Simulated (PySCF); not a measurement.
# Te⁺ (quartet): changing the method

Aim: see what other levels and later steps give for Te⁺ (quartet).

Method: method and basis as typed in the scripts; program: PySCF 2.14.0.

4 further runs of the same task are left out: 1 for a known fault of the program, 3 that didn't finish.

## 1. The atom

Te⁺ (quartet): 1 atom, charge 1, spin multiplicity 4.

## 2. Base script

The input, input.py:

```python
from pyscf import gto, dft

mol = gto.M(
    atom='Te 0 0 0',
    basis='jorge-dzp',
    charge=1,
    spin=3,
    symmetry=True,
    verbose=4,
)
mf = dft.ROKS(mol, xc='blyp')
mf.kernel()
mf.dip_moment()
print('orbital energies (hartree):', mf.mo_energy[..., max(0, mol.nelec[1]-3):mol.nelec[0]+3].round(4))
```

Command:

```bash
> python input.py
```

Its log is not repeated here.

It gives: E(SCF) = -6608.264887 Eh, 7 cycles.

No relativity is included for the heavy element. The quartet is typed in the script; nothing here shows that it is the ground state.

## 3. Revpbe

Variant 1 changes functional: blyp → revpbe.

Changes to input.py since step 2:

```diff
@@ -10,3 +10,3 @@
 )
-mf = dft.ROKS(mol, xc='blyp')
+mf = dft.ROKS(mol, xc='revpbe')
 mf.kernel()
```

Command:

```bash
> python input.py
```

Standard output:

```text
PySCF version 2.14.0

[INPUT] verbose = 4
[INPUT] num. atoms = 1
[INPUT] num. electrons = 51
[INPUT] charge = 1
[INPUT] spin (= nelec alpha-beta = 2S) = 3
[INPUT] symmetry True subgroup None
[INPUT] Mole.unit = angstrom
[INPUT] Symbol           X                Y                Z      unit          X                Y                Z       unit  Magmom
[INPUT]  1 Te     0.000000000000   0.000000000000   0.000000000000 AA    0.000000000000   0.000000000000   0.000000000000 Bohr   0.0

nuclear repulsion = 0
point group symmetry = SO3
symmetry origin: [0. 0. 0.]
symmetry axis x: [1. 0. 0.]
symmetry axis y: [0. 1. 0.]
symmetry axis z: [0. 0. 1.]
num. orbitals of irrep s+0 = 8
num. orbitals of irrep p-1 = 6
num. orbitals of irrep p+0 = 6
num. orbitals of irrep p+1 = 6
num. orbitals of irrep d-2 = 3
num. orbitals of irrep d-1 = 3
num. orbitals of irrep d+0 = 3
num. orbitals of irrep d+1 = 3
num. orbitals of irrep d+2 = 3
num. orbitals of irrep f-3 = 1
num. orbitals of irrep f-2 = 1
num. orbitals of irrep f-1 = 1
num. orbitals of irrep f+0 = 1
num. orbitals of irrep f+1 = 1
num. orbitals of irrep f+2 = 1
num. orbitals of irrep f+3 = 1
number of shells = 18
number of NR pGTOs = 111
number of NR cGTOs = 48
basis = jorge-dzp
ecp = {}

******** <class 'pyscf.dft.rks_symm.SymAdaptedROKS'> ********
method = SymAdaptedROKS
initial guess = minao
damping factor = 0
level_shift factor = 0
DIIS = <class 'pyscf.scf.diis.CDIIS'>
diis_start_cycle = 1
diis_space = 8
diis_damp = 0
SCF conv_tol = 1e-09
SCF conv_tol_grad = None
SCF max_cycles = 50
direct_scf = True
direct_scf_tol = 1e-13
num. doubly occ = 24  num. singly occ = 3
XC library pyscf.dft.libxc version 7.0.0
    S. Lehtola, C. Steigemann, M. J.T. Oliveira, and M. A.L. Marques.,  SoftwareX 7, 1–5 (2018)
XC functionals = revpbe
    Y. Zhang and W. Yang.,  Phys. Rev. Lett. 80, 890 (1998)
    J. P. Perdew, K. Burke, and M. Ernzerhof.,  Phys. Rev. Lett. 77, 3865 (1996)
    J. P. Perdew, K. Burke, and M. Ernzerhof.,  Phys. Rev. Lett. 78, 1396 (1997)
radial grids:
    Treutler-Ahlrichs [JCP 102, 346 (1995); DOI:10.1063/1.469408] (M4) radial grids

becke partition: Becke, JCP 88, 2547 (1988); DOI:10.1063/1.454033
pruning grids: <function nwchem_prune>
grids dens level: 3
symmetrized grids: True
atomic radii adjust function: <function treutler_atomic_radii_adjust>
small_rho_cutoff = 0
Freeze 0 electrons in irreps []
    51 free electrons in irreps s+0 p-1 p+0 p+1 d-2 d-1 d+0 d+1 d+2 f-3 f-2 f-1 f+0 f+1 f+2 f+3
Set gradient conv threshold to 3.16228e-05
tot grids = 21960
init E= -6569.34254139596
HOMO (p-1) = -0.434186790979719  LUMO (p+0) = 0.0244880860840162
cycle= 1 E= -6607.90566861917  delta_E= -38.6  |g|= 4.74  |ddm|= 2.89
HOMO (p+0) = -0.485696029441183  LUMO (p+1) = -0.0402244413760826
cycle= 2 E= -6607.94275593753  delta_E= -0.0371  |g|= 0.294  |ddm|= 0.422
HOMO (p+1) = -0.496253060533689  LUMO (p+0) = -0.0453025064581674
cycle= 3 E= -6607.94346870373  delta_E= -0.000713  |g|= 0.0176  |ddm|= 0.126
HOMO (p-1) = -0.492582401663821  LUMO (p+1) = -0.0436830910416255
cycle= 4 E= -6607.94350241546  delta_E= -3.37e-05  |g|= 0.00579  |ddm|= 0.0394
HOMO (p+1) = -0.493394503501293  LUMO (p+0) = -0.0440491716559883
cycle= 5 E= -6607.94350650887  delta_E= -4.09e-06  |g|= 5.79e-05  |ddm|= 0.00929
HOMO (p+0) = -0.493419183934474  LUMO (p+0) = -0.0440616593995991
cycle= 6 E= -6607.94350650981  delta_E= -9.46e-10  |g|= 2.78e-06  |ddm|= 0.000184
HOMO (p+0) = -0.493417108861006  LUMO (p+1) = -0.0440607850915917
Extra cycle  E= -6607.94350650981  delta_E= -1.82e-12  |g|= 1.58e-06  |ddm|= 1.41e-05
converged SCF energy = -6607.94350650981

WARN: System has nonzero charge 1; the dipole moment is origin-dependent.
Location of origin: [0. 0. 0.]

Dipole moment(X, Y, Z, Debye):  0.00000,  0.00000,  0.00000
orbital energies (hartree): [-1.7899 -1.7899 -0.852  -0.4934 -0.4934 -0.4934 -0.0441 -0.0441 -0.0441]
```

Wall time 2 s (1 thread, shared host).

Result: E(SCF) = -6607.943507 Eh, 6 cycles.

(Continued in part 2 of 3.)
